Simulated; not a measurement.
# Nb3As5: one candidate of a structure search, part 2 of 3

Aim: relax a trial structure of Nb3As5 and see where it ends.

DFT PBE, scalar-relativistic, plane waves, PAW. Earlier steps stand in the parts before.

### Step 4. Spin check on a coarse mesh

input.yaml reads:

```yaml
crystal:
  lattice:
    - [-3.2583990304, 3.2583990304, 3.2583990304]
    - [3.2583990304, -3.2583990304, 3.2583990304]
    - [3.2583990304, 3.2583990304, -3.2583990304]
  atoms:
    - { symbol: Nb, position: [0.0, 0.5, 0.5], spin: 1.0 }
    - { symbol: Nb, position: [0.5, 0.5, 0.0], spin: 1.0 }
    - { symbol: Nb, position: [0.5, 0.0, 0.5], spin: 1.0 }
    - { symbol: As, position: [0.0, 0.0, 0.0] }
    - { symbol: As, position: [0.0, 0.0, 0.5] }
    - { symbol: As, position: [0.0, 0.5, 0.0] }
    - { symbol: As, position: [0.5, 0.0, 0.0] }
    - { symbol: As, position: [0.5, 0.5, 0.5] }
basis:
  ecutwfc: 420
kpoints:
  mp_grid: { grid: [4, 4, 4] }
hamiltonian:
  xc: pbe
scf:
  occupations: { method: gaussian, width: 0.1 }
  lower_state_search: "off"
output:
  forces: true
  stress: true
  eigenvalues: true
  populations: true
magnetization:
  spin_polarized: true
```

Run with:

```sh
$ dft run input.yaml --threads 1 --pin off --max-ram 2048MiB --backend cpu --events-out ev --progress --plain --runs-dir out
```

Output, cut to the lines that bear on the results:

```text
[...]
SCF converged after 16 iterations
Magnetization: 0.0000 μB (57.0000 up, 57.0000 down)
Absolute magnetization: 0.0000 μB (∫|ρ↑−ρ↓|, with the PAW one-centre terms)
Spin contamination: 0.0000 ħ² per cell (⟨S²⟩ above its minimum at these occupations)
[...]
Free energy (F): -37937.648481 eV
[...]
E sigma→0 (E₀):  -37937.640030 eV
Entropy (-TS):   -0.016902 eV (-2.113 meV/atom)
Fermi energy:    16.271687 eV
[...]
  P = ⅓ Tr σ = 0.3105 GPa (3.105 kbar)
--- Band table (eV; the first three rows and the last of 16) ---
[...]
--- Löwdin populations: 8 sites ---
  site symbol       q [e]    m [muB]
     0     Nb     12.8365     0.0000
     1     Nb     12.8365     0.0000
     2     Nb     12.8365     0.0000
     3     As     14.8820    -0.0000
     4     As     15.0519     0.0000
     5     As     15.0519     0.0000
     6     As     15.0519     0.0000
     7     As     15.0519     0.0000
  spilling = 0.003518 (of n_electrons = 114.000000)
```

Run time: 24 s. Hardware: 1 thread of Arm Neoverse V1, shared host; peak memory 0.49 GiB.

Per atom:

| atom | Löwdin electrons |
| --- | --- |
| Nb1 | 12.84 |
| Nb2 | 12.84 |
| Nb3 | 12.84 |
| As4 | 14.88 |
| As5 | 15.05 |
| As6 | 15.05 |
| As7 | 15.05 |
| As8 | 15.05 |

The Löwdin counts miss 0.40 of the 114 electrons, which the atomic orbitals do not span, so they are no charges.

The same cell is solved with trial moments on Nb. The largest site moment that stays is 0.00 μB and the cell's total 0.00 μB. The workflow keeps spin only above 0.25 μB on a site, so the next run goes without spin.

### Step 5. Final relaxation

The end of the coarse run is made exact in the group found at a tolerance of 0.06 Å and reduced to its primitive cell.

input.yaml reads:

```yaml
crystal:
  lattice:
    - [-3.2583990304, 3.2583990304, 3.2583990304]
    - [3.2583990304, -3.2583990304, 3.2583990304]
    - [3.2583990304, 3.2583990304, -3.2583990304]
  atoms:
    - { symbol: Nb, position: [0.0, 0.5, 0.5] }
    - { symbol: Nb, position: [0.5, 0.5, 0.0] }
    - { symbol: Nb, position: [0.5, 0.0, 0.5] }
    - { symbol: As, position: [0.0, 0.0, 0.0] }
    - { symbol: As, position: [0.0, 0.0, 0.5] }
    - { symbol: As, position: [0.0, 0.5, 0.0] }
    - { symbol: As, position: [0.5, 0.0, 0.0] }
    - { symbol: As, position: [0.5, 0.5, 0.5] }
basis:
  ecutwfc: 420
kpoints:
  mp_grid: { grid: [8, 8, 8] }
hamiltonian:
  xc: pbe
scf:
  occupations: { method: gaussian, width: 0.1 }
output:
  forces: true
  stress: true
  eigenvalues: true
relax:
  adjacent_minimum: "off"
  f_tol: 0.01
  max_steps: 80
  cell: { stress_tol: 0.05 }
```

Run with:

```sh
$ dft run input.yaml --threads 1 --pin off --max-ram 2048MiB --backend cpu --events-out ev --progress --plain --runs-dir out
```

Output:

```text
Warning: RAYON_NUM_THREADS=1 ignored (pool sized by the plan → 1); use --threads N
[... 9 set-up lines as earlier in the session ...]
Crystal: 8 atoms, lattice volume = 138.380 Å³
Basis set: ecut = 420 eV, 2731 PW (Γ), exchange–correlation on 80×80×80 points (8 copies of the dense FFT grid, shifted against one another)
Bands: 69, of which v1, the nominal top of the filled ones, is band 57 counted from 1 (56 counted from 0)
[... 1 set-up line as earlier in the session ...]
Space group: Im-3m (ITA 229), of the structure as read, at distance tolerance 5.2e-5 Å
k-points: 29 of 512
[... 8 set-up lines as earlier in the session ...]
SCF iter   1: F=—  HF=-37937.584895 eV  |F-HF|=—  |Δ(HF+E_count)|=         —  Δρ=6.02e-3  dr2=9.45e-2  ethr=1.77e-3  ⟨swp⟩=5.6  Hψ=7242  notcnv=0  defer=3
preconditioner: auto → Kerker (q_TF=auto, 2.642 Å⁻¹)  [metal: Δε(μ)=0.017 eV  Ē_g=6.988 eV  σ=0.100 eV  W_gap=0.09  n_scr=42 (ndim 8)  ℏωp=20.0 eV  f_vac=0.000  D(μ)=6.31/eV (n_scr^D=54)]
SCF iter   2: F=—  HF=-37937.577987 eV  |F-HF|=—  |Δ(HF+E_count)|=   6.91e-3  Δρ=3.57e-3  dr2=3.44e-2  ethr=8.29e-5  ⟨swp⟩=1.0  Hψ=2320  notcnv=0  defer=3
SCF iter   3: F=—  HF=-37937.574549 eV  |F-HF|=—  |Δ(HF+E_count)|=   3.44e-3  Δρ=4.92e-4  dr2=7.26e-4  ethr=3.02e-5  ⟨swp⟩=2.0  Hψ=2257  notcnv=0  defer=3
SCF iter   4: F=—  HF=-37937.574458 eV  |F-HF|=—  |Δ(HF+E_count)|=   9.14e-5  Δρ=1.58e-4  dr2=7.75e-5  ethr=6.37e-7  ⟨swp⟩=2.0  Hψ=3487  notcnv=0  defer=3
SCF iter   5: F=—  HF=-37937.574348 eV  |F-HF|=—  |Δ(HF+E_count)|=   1.09e-4  Δρ=1.05e-4  dr2=1.58e-5  ethr=6.80e-8  ⟨swp⟩=2.0  Hψ=3487  notcnv=0  defer=3
SCF iter   6: F=—  HF=-37937.574347 eV  |F-HF|=—  |Δ(HF+E_count)|=   1.47e-6  Δρ=2.02e-5  dr2=4.63e-7  ethr=1.38e-8  ⟨swp⟩=2.0  Hψ=3492  notcnv=0  defer=3
SCF iter   7: F=-37937.574346 eV  HF=-37937.574346 eV  |F-HF|=2.68e-9  |Δ(HF+E_count)|=   4.03e-7  Δρ=3.87e-6  dr2=1.51e-8  ethr=8.77e-11  ⟨swp⟩=8.2  Hψ=8669  notcnv=0
SCF 1 converged in 7 iterations: F = -37937.574346 eV  dr2 = 1.51e-8
relax step   1: F+E_penalty+E_count = -37937.57434645 eV  Δ(F+E_penalty+E_count) = +0.000e0 eV  max|allowed force component| = 1.142e-28 eV/Å  Δτ_max = 0.0000 Å  P = +0.242 GPa  Ω = 138.380 Å³  (7 SCF iters, dr2 threshold 1.00e-7 eV, accepted)
Crystal: 8 atoms, lattice volume = 139.065 Å³
[... 2 set-up lines as earlier in the session ...]
iter 1 solved again at ethr=4.42e-7 eV; its pass at ethr=3.10e-3 eV (dr2=5.04e-4 eV) is discarded
SCF iter   1: F=—  HF=-37937.573928 eV  |F-HF|=—  |Δ(HF+E_count)|=         —  Δρ=3.42e-4  dr2=5.09e-4  ethr=4.42e-7  ⟨swp⟩=2.1  Hψ=8200  notcnv=0
preconditioner: auto → Kerker (q_TF=auto, 2.639 Å⁻¹)  [metal: Δε(μ)=0.034 eV  Ē_g=6.984 eV  σ=0.100 eV  W_gap=0.19  n_scr=42 (ndim 8)  ℏωp=19.9 eV  f_vac=0.000  D(μ)=6.23/eV (n_scr^D=54)]
SCF iter   2: F=—  HF=-37937.573880 eV  |F-HF|=—  |Δ(HF+E_count)|=   4.88e-5  Δρ=1.92e-4  dr2=1.81e-4  ethr=4.42e-7  ⟨swp⟩=1.0  Hψ=2001  notcnv=0
SCF iter   3: F=—  HF=-37937.573848 eV  |F-HF|=—  |Δ(HF+E_count)|=   3.12e-5  Δρ=3.70e-5  dr2=5.51e-6  ethr=1.59e-7  ⟨swp⟩=2.0  Hψ=2337  notcnv=0
SCF iter   4: F=—  HF=-37937.573846 eV  |F-HF|=—  |Δ(HF+E_count)|=   2.26e-6  Δρ=1.04e-5  dr2=2.44e-7  ethr=4.83e-9  ⟨swp⟩=2.0  Hψ=3575  notcnv=0
iter 5 did not close the SCF: its close was put off for the readings that it lacked (scf_convergence_deferred on its scf_iter line)
SCF iter   5: F=-37937.573846 eV  HF=-37937.573846 eV  |F-HF|=2.26e-8  |Δ(HF+E_count)|=   4.02e-7  Δρ=4.63e-6  dr2=4.15e-8  ethr=2.14e-10  ⟨swp⟩=2.0  Hψ=3584  notcnv=0
SCF iter   6: F=-37937.573846 eV  HF=-37937.573846 eV  |F-HF|=4.66e-10  |Δ(HF+E_count)|=   5.09e-9  Δρ=9.86e-7  dr2=1.22e-9  ethr=3.64e-11  ⟨swp⟩=2.1  Hψ=5774  notcnv=0
SCF 2 converged in 6 iterations: F = -37937.573846 eV  dr2 = 1.22e-9
relax step   2: F+E_penalty+E_count = -37937.57384574 eV  Δ(F+E_penalty+E_count) = +5.007e-4 eV  max|allowed force component| = 1.841e-28 eV/Å  Δτ_max = 0.0000 Å  P = -0.418 GPa  Ω = 139.065 Å³  energy of the carried Pulay correction = -1.170e-4 eV  (6 SCF iters, dr2 threshold 1.46e-7 eV, rejected (line search))
Crystal: 8 atoms, lattice volume = 138.630 Å³
iter 1 solved again at ethr=1.71e-7 eV; its pass at ethr=3.10e-3 eV (dr2=1.95e-4 eV) is discarded
SCF iter   1: F=—  HF=-37937.574524 eV  |F-HF|=—  |Δ(HF+E_count)|=         —  Δρ=2.16e-4  dr2=2.02e-4  ethr=1.71e-7  ⟨swp⟩=2.1  Hψ=8080  notcnv=0
preconditioner: auto → Kerker (q_TF=auto, 2.641 Å⁻¹)  [metal: Δε(μ)=0.021 eV  Ē_g=7.004 eV  σ=0.100 eV  W_gap=0.12  n_scr=42 (ndim 8)  ℏωp=19.9 eV  f_vac=0.000  D(μ)=6.23/eV (n_scr^D=54)]
SCF iter   2: F=—  HF=-37937.574507 eV  |F-HF|=—  |Δ(HF+E_count)|=   1.73e-5  Δρ=1.21e-4  dr2=7.15e-5  ethr=1.71e-7  ⟨swp⟩=1.0  Hψ=2001  notcnv=0
SCF iter   3: F=—  HF=-37937.574493 eV  |F-HF|=—  |Δ(HF+E_count)|=   1.37e-5  Δρ=2.31e-5  dr2=2.18e-6  ethr=6.27e-8  ⟨swp⟩=2.0  Hψ=2334  notcnv=0
SCF iter   4: F=—  HF=-37937.574491 eV  |F-HF|=—  |Δ(HF+E_count)|=   2.01e-6  Δρ=6.07e-6  dr2=7.87e-8  ethr=1.91e-9  ⟨swp⟩=2.0  Hψ=3576  notcnv=0
SCF iter   5: F=—  HF=-37937.574491 eV  |F-HF|=—  |Δ(HF+E_count)|=   1.33e-7  Δρ=2.85e-6  dr2=1.53e-8  ethr=6.90e-11  ⟨swp⟩=2.0  Hψ=3584  notcnv=0
SCF iter   6: F=—  HF=-37937.574491 eV  |F-HF|=—  |Δ(HF+E_count)|=   2.30e-9  Δρ=6.28e-7  dr2=4.98e-10  ethr=1.35e-11  ⟨swp⟩=2.0  Hψ=3567  notcnv=0
SCF iter   7: F=-37937.574491 eV  HF=-37937.574491 eV  |F-HF|=1.46e-11  |Δ(HF+E_count)|=  7.28e-11  Δρ=1.18e-7  dr2=1.74e-11  ethr=1.00e-12  ⟨swp⟩=4.0  Hψ=6226  notcnv=0
SCF 3 converged in 7 iterations: F = -37937.574491 eV  dr2 = 1.74e-11
relax step   3: F+E_penalty+E_count = -37937.57449074 eV  Δ(F+E_penalty+E_count) = -1.443e-4 eV  max|allowed force component| = 1.905e-29 eV/Å  Δτ_max = 0.0000 Å  P = -0.001 GPa  Ω = 138.630 Å³  energy of the carried Pulay correction = -4.277e-5 eV  (7 SCF iters, accepted)
[... 1 set-up line as earlier in the session ...]
iter 1 solved again at ethr=1.29e-8 eV; its pass at ethr=3.10e-3 eV (dr2=1.47e-5 eV) is discarded
SCF iter   1: F=—  HF=-37937.574542 eV  |F-HF|=—  |Δ(HF+E_count)|=         —  Δρ=2.30e-6  dr2=1.17e-9  ethr=1.29e-8  ⟨swp⟩=3.1  Hψ=12342  notcnv=0
preconditioner: auto → Kerker (q_TF=auto, 2.641 Å⁻¹)  [metal: Δε(μ)=0.020 eV  Ē_g=7.005 eV  σ=0.100 eV  W_gap=0.11  n_scr=42 (ndim 8)  ℏωp=19.9 eV  f_vac=0.000  D(μ)=6.22/eV (n_scr^D=54)]
SCF iter   2: F=—  HF=-37937.574542 eV  |F-HF|=—  |Δ(HF+E_count)|=   1.46e-8  Δρ=1.41e-6  dr2=7.81e-10  ethr=1.03e-12  ⟨swp⟩=2.7  Hψ=4327  notcnv=0
SCF iter   3: F=—  HF=-37937.574542 eV  |F-HF|=—  |Δ(HF+E_count)|=  3.49e-10  Δρ=5.88e-7  dr2=1.47e-10  ethr=1.00e-12  ⟨swp⟩=1.0  Hψ=2001  notcnv=0
iter 4 did not close the SCF: its close was put off for the readings that it lacked (scf_convergence_deferred on its scf_iter line)
SCF iter   4: F=-37937.574542 eV  HF=-37937.574542 eV  |F-HF|=7.28e-12  |Δ(HF+E_count)|=  2.18e-11  Δρ=7.58e-8  dr2=5.35e-12  ethr=1.00e-12  ⟨swp⟩=1.0  Hψ=2001  notcnv=0
iter 5 did not close the SCF: its close was put off for the readings that it lacked (scf_convergence_deferred on its scf_iter line)
SCF iter   5: F=-37937.574542 eV  HF=-37937.574542 eV  |F-HF|=0.00e0  |Δ(HF+E_count)|=  7.28e-12  Δρ=1.56e-8  dr2=2.93e-13  ethr=1.00e-12  ⟨swp⟩=1.0  Hψ=2001  notcnv=0
iter 6 did not close the SCF: its close was put off for the readings that it lacked (scf_convergence_deferred on its scf_iter line)
SCF iter   6: F=-37937.574542 eV  HF=-37937.574542 eV  |F-HF|=1.46e-11  |Δ(HF+E_count)|=    0.00e0  Δρ=5.97e-9  dr2=5.56e-14  ethr=1.00e-12  ⟨swp⟩=1.0  Hψ=2001  notcnv=0
iter 7 did not close the SCF: its close was put off for the readings that it lacked (scf_convergence_deferred on its scf_iter line)
SCF iter   7: F=-37937.574542 eV  HF=-37937.574542 eV  |F-HF|=0.00e0  |Δ(HF+E_count)|=    0.00e0  Δρ=1.73e-9  dr2=7.42e-15  ethr=1.00e-12  ⟨swp⟩=1.0  Hψ=2001  notcnv=0
SCF iter   8: F=-37937.574542 eV  HF=-37937.574542 eV  |F-HF|=1.46e-11  |Δ(HF+E_count)|=    0.00e0  Δρ=4.27e-10  dr2=7.17e-16  ethr=1.00e-12  ⟨swp⟩=1.2  Hψ=4203  notcnv=0
SCF 4 converged in 8 iterations: F = -37937.574542 eV  dr2 = 7.17e-16
relax step   4: F+E_penalty+E_count = -37937.57454162 eV  Δ(F+E_penalty+E_count) = -5.087e-5 eV  max|allowed force component| = 2.537e-29 eV/Å  Δτ_max = 0.0000 Å  P = -0.001 GPa  Ω = 138.630 Å³  stress off target by 1.38e-3 GPa  SCF on the basis re-selected at this cell (its energy is not comparable with the rows above)  (8 SCF iters)
basis re-selected at this cell: Δ(F+E_penalty+E_count) = -5.087e-5 eV, ΔP = -0.000 GPa vs the last step (what re-selecting the basis moved, of the pressure what is left beyond the Pulay correction that the steps carried, after the strain that the cell walked since its last selection, with what the two solves' SCF thresholds leave and, on support functions, any second-order correction that the steps lacked; it is no measure of the basis error at this ecutwfc). This SCF's stress stands 1.38e-3 GPa from its target on what of the cell is left free (relax.cell.stress_tol is 5.00e-2 GPa) and its largest allowed force component is 2.54e-29 eV/Å (relax.f_tol is 1.00e-2 eV/Å): within both
SCF converged after 8 iterations
Free energy (F): -37937.574542 eV
Harris-Foulkes:  -37937.574542 eV  (|F-HF|=1.46e-11)
Internal energy: -37937.543440 eV  (E = F + TS)
E sigma→0 (E₀):  -37937.558991 eV
Entropy (-TS):   -0.031102 eV (-3.888 meV/atom)
Fermi energy:    16.172081 eV
--- Per-component energies (eV) ---
  E_band       = -1051.796690
  E_kinetic    = 1699.241384
  E_local      = -8919.231214  (includes V_loc(G=0)·N_el)
  E_nonlocal   = -2990.733148
  E_hartree    = 4679.444703
  E_xc         = -925.101815
  E_vxc        = -1038.690677  (∫ρ·V_xc dr)
  E_paw        = -18395.862017  (= ΣΔE_a)
  E_vpaw       = 838.727499  (= ΣTr[D̂ρ^β])
  E_aug_tail   = 0.000059  (compensation charges beyond the density's cutoff)
  E_ewald      = -13085.301392
  E_smearing   = -0.031102  (= −TS)
  E_closure    = -0.000000  (closes the sum)
  Σ components = -37937.574542   (vs F -37937.574542, Δ=0.00e0)
--- Forces (eV/Å), atoms counted from 1 ---
  atom   1  Nb    -0.00000000    -0.00000000    -0.00000000
  atom   2  Nb     0.00000000    -0.00000000     0.00000000
  atom   3  Nb     0.00000000     0.00000000     0.00000000
  atom   4  As    -0.00000000     0.00000000     0.00000000
  atom   5  As    -0.00000000     0.00000000    -0.00000000
  atom   6  As     0.00000000    -0.00000000     0.00000000
  atom   7  As     0.00000000    -0.00000000    -0.00000000
  atom   8  As    -0.00000000    -0.00000000     0.00000000
  max |Σ_I F_I| component: 5.68e-29 eV/Å
--- Stress (GPa, compression-positive) ---
       -0.001375      -0.000000       0.000000
       -0.000000      -0.001375      -0.000000
       -0.000000       0.000000      -0.001375
  P = ⅓ Tr σ = -0.0014 GPa (-0.014 kbar)
--- Band table (eV; the first three rows and the last of 29) ---
  k-point 0: bands = ["-39.1916", "-39.1576", "-39.1576", "-20.1500", "-20.1500", "-20.1500", "-20.1446", "-20.1446", "-19.6433", "-19.6339", "-19.6339", "-19.6339", "-19.6230", "-19.6230", "-19.6159", "-19.6159", "-19.6159", "-19.6087", "-19.6087", "-19.6087", "-19.5567", "-19.5567", "-19.5495", "-19.5495", "-19.5495", "-19.5448", "-19.5448", "-19.5448", "-15.3882", "-15.3882", "-15.3882", "-15.2938", "-15.2938", "-15.2938", "-15.0988", "-15.0988", "-15.0988", "1.6759", "5.2228", "5.2228", "5.2228", "6.7465", "10.0060", "10.0060", "10.0060", "11.8665", "11.8665", "11.8665", "13.6148", "13.6148", "15.3935", "15.3935", "15.6918", "15.7712", "15.7712", "15.7712", "16.1077", "16.1077", "16.1077", "16.8809", "16.8809", "16.8809", "17.7885", "17.7885", "17.7885", "18.1006", "18.1006", "18.3580", "19.2463"]
  k-point 1: bands = ["-39.1905", "-39.1588", "-39.1576", "-20.1499", "-20.1498", "-20.1496", "-20.1446", "-20.1446", "-19.6431", "-19.6344", "-19.6343", "-19.6340", "-19.6229", "-19.6226", "-19.6163", "-19.6158", "-19.6157", "-19.6095", "-19.6091", "-19.6089", "-19.5566", "-19.5566", "-19.5500", "-19.5496", "-19.5495", "-19.5456", "-19.5451", "-19.5451", "-15.3881", "-15.3775", "-15.3768", "-15.2947", "-15.2932", "-15.2924", "-15.1100", "-15.1091", "-15.0985", "1.7767", "5.1209", "5.1947", "5.2545", "6.5915", "9.9302", "10.1942", "10.4118", "11.6197", "11.7694", "11.8505", "13.5350", "13.6579", "14.8569", "15.2915", "15.3665", "15.5683", "15.8841", "16.0235", "16.1280", "16.1567", "16.3299", "16.5249", "16.9364", "17.1530", "17.3392", "17.3475", "18.0259", "18.5496", "18.9310", "19.1094", "19.1634"]
  k-point 2: bands = ["-39.1872", "-39.1619", "-39.1577", "-20.1499", "-20.1493", "-20.1487", "-20.1446", "-20.1445", "-19.6425", "-19.6359", "-19.6353", "-19.6342", "-19.6224", "-19.6214", "-19.6174", "-19.6154", "-19.6151", "-19.6114", "-19.6100", "-19.6095", "-19.5564", "-19.5561", "-19.5513", "-19.5496", "-19.5493", "-19.5475", "-19.5460", "-19.5457", "-15.3878", "-15.3475", "-15.3451", "-15.2964", "-15.2917", "-15.2887", "-15.1418", "-15.1386", "-15.0978", "2.0659", "4.7379", "5.1307", "5.3332", "6.4345", "9.7357", "10.7293", "11.2228", "11.3430", "11.6529", "11.8120", "13.1610", "13.2531", "14.5879", "14.6196", "15.3819", "15.3933", "15.4049", "15.7111", "16.2712", "16.4628", "16.5953", "16.6898", "16.9489", "17.1056", "17.2022", "17.3215", "18.2966", "19.0283", "19.0338", "19.2522", "19.8917"]
  k-point 28: bands = ["-39.1798", "-39.1798", "-39.1468", "-20.1472", "-20.1472", "-20.1472", "-20.1441", "-20.1441", "-19.6412", "-19.6412", "-19.6412", "-19.6335", "-19.6231", "-19.6231", "-19.6231", "-19.6172", "-19.6172", "-19.6172", "-19.6064", "-19.6064", "-19.5563", "-19.5563", "-19.5563", "-19.5537", "-19.5537", "-19.5537", "-19.5423", "-19.5423", "-15.3994", "-15.3994", "-15.3994", "-15.2744", "-15.2744", "-15.2744", "-15.0930", "-15.0930", "-15.0930", "3.8269", "4.3957", "4.3957", "4.3957", "7.1500", "9.2327", "9.2327", "10.6715", "10.6715", "10.6715", "14.0144", "14.0144", "14.0144", "14.1316", "14.3083", "14.8756", "14.8756", "14.8756", "15.2355", "15.2355", "15.2355", "15.5436", "15.5436", "19.2439", "19.2439", "19.3367", "19.4203", "19.4203", "19.4203", "21.2917", "21.2917", "21.2917"]
--- Relaxed structure (3 steps of the walk, 2 accepted, 1 SCFs on fresh bases) ---
  F+E_penalty+E_count = -37937.57454162 eV   max|allowed force component| = 2.537e-29 eV/Å   (the final SCF, on the basis selected at the relaxed cell)
  cell:  # Å, volume = 138.6299 Å³
    - [-3.260360660346163, 3.260360660346163, 3.260360660346163]
    - [3.260360660346163, -3.260360660346163, 3.260360660346163]
    - [3.260360660346163, 3.260360660346163, -3.260360660346163]
  atoms:
    - { symbol: Nb, position: [9.690740256649139e-37, 0.5, 0.5] }
    - { symbol: Nb, position: [0.5, 0.5, -1.9381480511458774e-36] }
    - { symbol: Nb, position: [0.5, 4.4577405180645675e-36, 0.5] }
    - { symbol: As, position: [-4.3607703671461707e-47, -9.372506455230695e-47, -1.0821430156674126e-46] }
    - { symbol: As, position: [0.0, 0.0, 0.5] }
    - { symbol: As, position: [0.0, 0.5, 0.0] }
    - { symbol: As, position: [0.5, 0.0, 0.0] }
    - { symbol: As, position: [0.5, 0.5, 0.5] }
```

Wall time 81 s (1 thread of Arm Neoverse V1, shared host); peak memory 0.53 GiB.

The steps of the relaxation:

| step | energy from step 1 (eV/cell) | largest force component (eV/Å) | pressure (GPa) | volume (Å³) |
| --- | --- | --- | --- | --- |
| 1 | 0.0000 | 0.0000 | 0.24 | 138.38 |
| 2 | 0.0005 | 0.0000 | -0.42 | 139.06 |
| 3 | -0.0001 | 0.0000 | 0.00 | 138.63 |
| 4 | -0.0002 | 0.0000 | 0.00 | 138.63 |

Step 1 is the start. Step 4 repeats the geometry before it on a plane-wave basis chosen anew for that cell, so its energy need not be comparable with the rows above. Step 2 was tried and not accepted.

Lengths and angles in the start's conventional setting:

|  | before | after | change |
| --- | --- | --- | --- |
| a (Å) | 6.517 | 6.521 | +0.1 % |
| b (Å) | 6.517 | 6.521 | +0.1 % |
| c (Å) | 6.517 | 6.521 | +0.1 % |
| volume (Å³/atom) | 17.30 | 17.33 | +0.2 % |
| shortest distance (Å) | 2.822 | 2.824 | +0.1 % |
| space group (0.01 Å) | Im-3m | Im-3m | same |

Forces and stress were held to the start's 48 operations: a distortion of lower symmetry was not tested.

(Continued in part 3 of 3.)
